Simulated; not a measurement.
# C6H8O2: a spread of methods and bases

Aim: run C6H8O2 under a spread of inputs, and see what each costs and gives.

Computed with an electronic-structure code, Gaussian basis. Level: the settings change from run to run.

## Step 1: The relaxed structure

The geometry comes from an earlier relaxation with PBE0-D4 in a triple-zeta def2 set; it is a stationary point, not always the lowest conformer.

SMILES `O=C1CCC(=O)CC1`, 16 atoms, charge 0, spin multiplicity 1.

Atoms are counted from 1 here; the program's logs count them from 0.

Bond lengths: O1–C2 1.204 Å, C2–C3 1.512 Å, C2–C8 1.512 Å, C3–C4 1.523 Å, C3–H9 1.091 Å, C3–H10 1.098 Å, C4–C5 1.512 Å, C4–H11 1.098 Å, C4–H12 1.091 Å, C5–O6 1.204 Å, C5–C7 1.512 Å, C7–C8 1.523 Å, C7–H13 1.091 Å, C7–H14 1.098 Å, C8–H15 1.098 Å, C8–H16 1.091 Å. Angles: O1–C2–C3 122.2°, O1–C2–C8 122.3°, C3–C2–C8 115.5°, C2–C3–C4 112.9°, C2–C3–H9 108.4°, C2–C3–H10 106.5°, C4–C3–H9 112.4°, C4–C3–H10 109.9°, H9–C3–H10 106.3°, C3–C4–C5 112.9°, C3–C4–H11 109.8°, C3–C4–H12 112.4°, C5–C4–H11 106.5°, C5–C4–H12 108.4°, H11–C4–H12 106.3°, C4–C5–O6 122.3°, C4–C5–C7 115.5°, O6–C5–C7 122.2° and more.

## Step 2: CCSD/cc-pVDZ

File in.yaml:

```yaml
crystal:
  periodic: [false, false, false]
  atoms:
    - {symbol: O, position_ang: [-2.094732, -0.871799, 1.461527]}
    - {symbol: C, position_ang: [-1.159012, -0.482533, 0.811580]}
    - {symbol: C, position_ang: [-0.989883, 0.971365, 0.430888]}
    - {symbol: C, position_ang: [0.465438, 1.359631, 0.204553]}
    - {symbol: C, position_ang: [1.155329, 0.483067, -0.816506]}
    - {symbol: O, position_ang: [2.082968, 0.873469, -1.477267]}
    - {symbol: C, position_ang: [0.600868, -0.917499, -0.951952]}
    - {symbol: C, position_ang: [-0.073596, -1.413873, 0.320300]}
    - {symbol: H, position_ang: [-1.470862, 1.585440, 1.193288]}
    - {symbol: H, position_ang: [-1.563690, 1.121284, -0.492884]}
    - {symbol: H, position_ang: [1.029347, 1.252739, 1.140362]}
    - {symbol: H, position_ang: [0.575895, 2.400165, -0.103093]}
    - {symbol: H, position_ang: [1.405483, -1.576362, -1.280857]}
    - {symbol: H, position_ang: [-0.127624, -0.887176, -1.772600]}
    - {symbol: H, position_ang: [0.665011, -1.487382, 1.129133]}
    - {symbol: H, position_ang: [-0.500930, -2.410522, 0.203526]}
basis:
  gaussian: {orbitals: cc-pVDZ}
hamiltonian: {xc: {name: HF}}
correlation: {method: ccsd}
```

Launch:

```bash
dft run in.yaml --threads 2 --pin off --events-out ev --progress --plain --max-ram 20480MiB --backend cuda --devices 0, --max-vram 18GiB
```

The program printed:

```text
Functional definition: HF
  name "HF"
  cite "Fock, Z. Phys. 61, 126 (1930) doi:10.1007/BF01340294"
  parent pbe
  exchange = exact_x
  correlation = 0
1388 factors; integrals over basis functions are off by at most 1.1e-3 eV
mean field evaluation 1: about -10377.9834 eV, gradient 5.1e1 eV
mean field evaluation 2: about -10378.2898 eV, gradient 5.1e1 eV
mean field evaluation 4: about -10384.4324 eV, gradient 6.6e0 eV
mean field evaluation 8: about -10384.6119 eV, gradient 6.8e-1 eV
mean field evaluation 16: about -10384.6157 eV, gradient 1.3e-6 eV
mean field -10384.61572334 eV, -381.6275888873 hartree, gradient 1.3e-6 eV, S^2 0.000000; 0 other end points of the search recorded, 0 dependent functions left out
8 core orbitals not correlated: weight in the atoms' cores, before any rotation towards them, 1.000 or more for the frozen orbitals, at most 0.000 for the correlated occupied ones
reference -10384.61572334 eV, -381.6275888873 hartree; 22, 22 occupied and 122, 122 virtual orbitals, 1388 factors
second order -31.65312522 eV of doubles, -0.00000000 eV of singles
cycle   1  -32.12868691 eV  change   -4.8e-1 eV  update   1.4e-1
cycle   2  -32.99420657 eV  change   -8.7e-1 eV  update   4.4e-2
cycle   3  -33.24330078 eV  change   -2.5e-1 eV  update   2.4e-2
cycle   4  -33.23383112 eV  change    9.5e-3 eV  update   5.9e-3
cycle   5  -33.23347154 eV  change    3.6e-4 eV  update   2.4e-3
cycle   6  -33.23432848 eV  change   -8.6e-4 eV  update   8.1e-4
cycle   7  -33.23388997 eV  change    4.4e-4 eV  update   3.4e-4
cycle   8  -33.23371712 eV  change    1.7e-4 eV  update   1.3e-4
cycle   9  -33.23378373 eV  change   -6.7e-5 eV  update   6.0e-5
cycle  10  -33.23380586 eV  change   -2.2e-5 eV  update   3.1e-5
Total energy: -10417.84952920 eV, -382.8489087261 hartree
```

Wall time 3.3 s (1 × H100 (card shared with other runs) with 2 threads of AMD EPYC 7R13, shared host); peak host memory 0.79 GiB.

T1 0.014.

## Step 3: HSE06/def2-TZVPP

Options: D4 dispersion.

in.yaml, as its differences from that of step 2:

```diff
@@ -20,4 +20,4 @@
 basis:
-  gaussian: {orbitals: cc-pVDZ}
-hamiltonian: {xc: {name: HF}}
-correlation: {method: ccsd}
+  gaussian: {orbitals: def2-TZVPP}
+hamiltonian: {xc: {name: HSE06}, dispersion: d4}
+output: {forces: true}
```

Same command.

The program printed, shortened:

```text
Functional definition: HSE06
  name "HSE06"
  cite "Heyd, Scuseria & Ernzerhof, J. Chem. Phys. 118, 8207 (2003) doi:10.1063/1.1564060"
  cite "Krukau, Vydrov, Izmaylov & Scuseria, J. Chem. Phys. 125, 224106 (2006) doi:10.1063/1.2404663"
  cite "Heyd & Scuseria, J. Chem. Phys. 120, 7274 (2004) doi:10.1063/1.1668634"
  cite "Ernzerhof & Perdew, J. Chem. Phys. 109, 3313 (1998) doi:10.1063/1.476928"
  cite "Perdew, Burke & Ernzerhof, Phys. Rev. Lett. 77, 3865 (1996) doi:10.1103/PhysRevLett.77.3865"
  parent pbe
[...]
  # The whole range is PBE's own exchange, as in plane waves. The composition of these papers is wPBEh.
[...]
1854 factors; their error is unknown
128 factors; integrals over basis functions are off by at most 2.1e-7 eV
[...]
Atom 6 at     0.600868    -0.917499    -0.951952 Å, force     0.003262    -0.017693    -0.022261 eV/Å
Atom 7 at    -0.073596    -1.413873     0.320300 Å, force     0.006398    -0.026005     0.010680 eV/Å
Atom 8 at    -1.470862     1.585440     1.193288 Å, force     0.007010    -0.012316    -0.015596 eV/Å
Atom 9 at    -1.563690     1.121284    -0.492884 Å, force     0.009759    -0.001215     0.017312 eV/Å
Atom 10 at     1.029347     1.252739     1.140362 Å, force    -0.010453     0.003766    -0.016425 eV/Å
Atom 11 at     0.575895     2.400165    -0.103093 Å, force     0.000210    -0.019752     0.006242 eV/Å
Atom 12 at     1.405483    -1.576362    -1.280857 Å, force    -0.015664     0.013519     0.003976 eV/Å
Atom 13 at    -0.127624    -0.887176    -1.772600 Å, force     0.013792    -0.001957     0.014209 eV/Å
Atom 14 at     0.665011    -1.487382     1.129133 Å, force    -0.013008    -0.000459    -0.014918 eV/Å
Atom 15 at    -0.500930    -2.410522     0.203526 Å, force     0.007829     0.018639     0.004542 eV/Å
Dipole moment:     0.003899    -0.000553     0.005217 e Å
```

Wall time 4.2 s (1 × H100 (card shared with other runs) with 2 threads of AMD EPYC 7R13, shared host); peak host memory 0.95 GiB.

Largest force 0.029 eV/Å, dipole 0.03 D.

## Step 4: B2PLYP/ANO-RCC-VTZP

Options: finite nuclei.

in.yaml, as its differences from that of step 3:

```diff
@@ -20,4 +20,3 @@
 basis:
-  gaussian: {orbitals: def2-TZVPP}
-hamiltonian: {xc: {name: HSE06}, dispersion: d4}
-output: {forces: true}
+  gaussian: {orbitals: ANO-RCC-VTZP, nuclear_model: gaussian}
+hamiltonian: {xc: {name: B2PLYP}}
```

Same command.

The program printed, shortened:

```text
Functional definition: B2PLYP
  name "B2PLYP"
  cite "Grimme, J. Chem. Phys. 124, 034108 (2006) doi:10.1063/1.2148954"
  cite "Becke, Phys. Rev. A 38, 3098 (1988) doi:10.1103/PhysRevA.38.3098"
  cite "Lee, Yang & Parr, Phys. Rev. B 37, 785 (1988) doi:10.1103/PhysRevB.37.785"
[...]
2020 factors; integrals over basis functions are off by at most 9.8e-4 eV
[...]
mean field -10435.10213543 eV, -383.4829303106 hartree, gradient 6.8e-6 eV, S^2 0.000000; 0 other end points of the search recorded, 0 dependent functions left out
8 core orbitals not correlated: weight in the atoms' cores, before any rotation towards them, 1.000 or more for the frozen orbitals, at most 0.000 for the correlated occupied ones
reference -10435.10236030 eV, -383.4829385746 hartree; 22, 22 occupied and 322, 322 virtual orbitals, 2020 factors
second order -47.75454633 eV of doubles, -0.00000000 eV of singles
Total energy: -10447.99608781 eV, -383.9567743208 hartree
Relativity: scalar
```

It took 8.5 s on 1 × H100 (card shared with other runs) with 2 threads of AMD EPYC 7R13, shared host; peak host memory 1.9 GiB.

## Step 5: LC-wPBE/def2-TZVPD

Options: relativity set to scalar.

in.yaml, as its differences from that of step 4:

```diff
@@ -20,3 +20,4 @@
 basis:
-  gaussian: {orbitals: ANO-RCC-VTZP, nuclear_model: gaussian}
-hamiltonian: {xc: {name: B2PLYP}}
+  gaussian: {orbitals: def2-TZVPD}
+hamiltonian: {xc: {name: LC-wPBE}, pseudopotentials: {relativity: scalar}}
+output: {forces: true}
```

Same command.

The program printed, shortened:

```text
Functional definition: LC-wPBE
  name "LC-wPBE"
  cite "Vydrov & Scuseria, J. Chem. Phys. 125, 234109 (2006) doi:10.1063/1.2409292"
  cite "Heyd & Scuseria, J. Chem. Phys. 120, 7274 (2004) doi:10.1063/1.1668634"
  cite "Ernzerhof & Perdew, J. Chem. Phys. 109, 3313 (1998) doi:10.1063/1.476928"
  cite "Perdew, Burke & Ernzerhof, Phys. Rev. Lett. 77, 3865 (1996) doi:10.1103/PhysRevLett.77.3865"
  parent pbe
[...]
1820 factors; their error is unknown
809 factors; integrals over basis functions are off by at most 3.4e-5 eV
[...]
mean field -10449.01563541 eV, -383.9942420042 hartree, gradient 3.4e-5 eV, S^2 0.000000; 0 other end points of the search recorded, 0 dependent functions left out
[...]
reference -10449.01563542 eV, -383.9942420046 hartree; 30, 30 occupied and 344, 344 virtual orbitals, 1820 factors
Total energy: -10449.01563542 eV, -383.9942420046 hartree
Relativity: scalar
[...]
Atom 6 at     0.600868    -0.917499    -0.951952 Å, force    -0.049136    -0.000808    -0.069711 eV/Å
Atom 7 at    -0.073596    -1.413873     0.320300 Å, force     0.052719    -0.013548     0.065461 eV/Å
Atom 8 at    -1.470862     1.585440     1.193288 Å, force     0.045062    -0.030490    -0.029936 eV/Å
Atom 9 at    -1.563690     1.121284    -0.492884 Å, force     0.036683    -0.022308     0.067062 eV/Å
Atom 10 at     1.029347     1.252739     1.140362 Å, force    -0.031917     0.001148    -0.072935 eV/Å
Atom 11 at     0.575895     2.400165    -0.103093 Å, force    -0.025783    -0.055647     0.005643 eV/Å
Atom 12 at     1.405483    -1.576362    -1.280857 Å, force    -0.038534     0.029594     0.038657 eV/Å
Atom 13 at    -0.127624    -0.887176    -1.772600 Å, force     0.055454     0.009644     0.056335 eV/Å
Atom 14 at     0.665011    -1.487382     1.129133 Å, force    -0.060353     0.011692    -0.050578 eV/Å
Atom 15 at    -0.500930    -2.410522     0.203526 Å, force     0.018309     0.056686    -0.015642 eV/Å
Dipole moment:     0.004096    -0.000581     0.005481 e Å
```

It took 4.9 s on 1 × H100 (card shared with other runs) with 2 threads of AMD EPYC 7R13, shared host; peak host memory 0.97 GiB.

Largest force 0.122 eV/Å, dipole 0.03 D.

## Step 6: B3LYP/aug-pcseg-2

This run has charge -1, multiplicity 2, restricted open-shell orbitals, density fitting with def2-universal-jkfit, a point charge of -1.00 e beside it, D3(BJ) with three-body dispersion, relativity set to none.

in.yaml, as its differences from that of step 5:

```diff
@@ -20,4 +20,5 @@
 basis:
-  gaussian: {orbitals: def2-TZVPD}
-hamiltonian: {xc: {name: LC-wPBE}, pseudopotentials: {relativity: scalar}}
-output: {forces: true}
+  gaussian: {orbitals: aug-pcseg-2, fitting: {mean_field: def2-universal-jkfit}, point_charges: [{charge: -1.00, position_ang: [4.583, -0.423, -0.448]}]}
+total_charge: -1
+magnetization: {spin_polarized: false, initial_magnetization: 1}
+hamiltonian: {xc: {name: B3LYP}, dispersion: d3bjatm, pseudopotentials: {relativity: none}}
```

Same command.

The program printed, shortened:

```text
Functional definition: B3LYP
  name "B3LYP"
  cite "Stephens, Devlin, Chabalowski & Frisch, J. Phys. Chem. 98, 11623 (1994) doi:10.1021/j100096a001"
  cite "Becke, Phys. Rev. A 38, 3098 (1988) doi:10.1103/PhysRevA.38.3098"
  cite "Lee, Yang & Parr, Phys. Rev. B 37, 785 (1988) doi:10.1103/PhysRevB.37.785"
  cite "Vosko, Wilk & Nusair, Can. J. Phys. 58, 1200 (1980) doi:10.1139/p80-159"
[...]
748 factors; integrals over basis functions are off by at most 1.0e0 eV
[...]
mean field -10449.10048086 eV, -383.9973600170 hartree, gradient 3.4e-5 eV, S^2 0.750000; 10 other end points of the search recorded, 0 dependent functions left out
reference -10449.10099870 eV, -383.9973790473 hartree; 31, 30 occupied and 521, 522 virtual orbitals, 748 factors
Total energy: -10449.80640389 eV, -384.0233022098 hartree
```

Run time: 14 s. Hardware: 1 × H100 (card shared with other runs) with 2 threads of AMD EPYC 7R13, shared host; peak host memory 1.1 GiB.

[end of part 1 of 2]
